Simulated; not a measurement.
**GaSnB: from a guess to a relaxed structure**

The task: take a trial cell of GaSnB to zero force and stress.

Program: an electronic-structure code. Level of theory: DFT PBE, scalar-relativistic, plane waves, PAW. These are calculated values, not measurements.

## (1) The starting structure

It takes space group P-6m2 (No. 187, hexagonal). The conventional cell has a = 3.975 Å, b = 3.975 Å, c = 4.047 Å, α = 90.00°, β = 90.00°, γ = 120.00°. Around Ga (site symmetry -6m2) lie 6 Sn at 3.06 Å and 6 B at 3.06 Å. Around B (site symmetry -6m2) lie 3 Sn at 2.30 Å and 6 Ga at 3.06 Å.

Structure file:

```xyz
3
Lattice="3.9753 0.0000 0.0000 -1.9876 3.4427 0.0000 0.0000 0.0000 4.0467" Properties=species:S:1:pos:R:3 pbc="T T T"
Ga    1.9876    1.1476    0.0000
Sn    0.0000    2.2951    2.0233
B     0.0000    0.0000    2.0233
```

The cell is invented: species swapped into a database cell of CeSiNi (P-6m2, No. 187), with Ga on the Ce sites, Sn on the Si sites and B on the Ni sites. Lengths come from tabulated atomic sizes and are only a guess.

## (2) The guess as it stands, on a coarse mesh

The input, input.yaml:

```yaml
crystal:
  lattice:
    - [3.97526537, 0.0, 0.0]
    - [-1.98763268, 3.44268079, 0.0]
    - [0.0, 0.0, 4.04668539]
  atoms:
    - { symbol: Ga, position: [0.66666667, 0.33333333, 0.0] }
    - { symbol: Sn, position: [0.33333333, 0.66666667, 0.5] }
    - { symbol: B, position: [0.0, 0.0, 0.5] }
basis:
  ecutwfc: 420
kpoints:
  mp_grid: { grid: [6, 6, 4] }
hamiltonian:
  xc: pbe
scf:
  occupations: { method: gaussian, width: 0.1 }
  lower_state_search: "off"
output:
  forces: true
  stress: true
  eigenvalues: true
```

Launch:

```bash
$ dft run input.yaml --threads 1 --pin off --max-ram 2560MiB --backend cpu --events-out ev --progress --plain --runs-dir out
```

What it wrote, cut to the lines that bear on the results:

```text
[...]
SCF converged after 7 iterations
Free energy (F): -9960.811980 eV
[...]
E sigma→0 (E₀):  -9960.809422 eV
Entropy (-TS):   -0.005116 eV (-1.705 meV/atom)
Fermi energy:    9.794963 eV
[...]
--- Forces (eV/Å), atoms counted from 1 ---
  atom   1  Ga    -0.00000000     0.00000000    -0.00000000
  atom   2  Sn     0.00000000     0.00000000    -0.00000000
  atom   3  B      0.00000000    -0.00000000     0.00000000
[...]
--- Stress (GPa, compression-positive) ---
        0.053195       0.000000       0.000000
        0.000000       0.053195       0.000000
        0.000000       0.000000       7.281151
  P = ⅓ Tr σ = 2.4625 GPa (24.625 kbar)
--- Band table (eV; the first three rows and the last of 21) ---
  k-point 0: bands = ["-11.7754", "-11.6753", "-11.6753", "-11.6752", "-11.6752", "-5.0721", "-5.0467", "-5.0467", "-5.0458", "-5.0458", "-2.0583", "6.9691", "7.0641", "8.8613", "8.8613", "11.0750", "11.2541", "11.2541", "14.4597"]
[...]
```

Wall time 2.8 s (1 thread of Arm Neoverse V1, shared host); peak memory 0.32 GiB.

The probe gives pressure 2.5 GPa, largest force 0.00 eV/Å, gap on this mesh none (metal). The relaxation goes to the converged mesh at once.

(Part 1 of 3 ends here.)
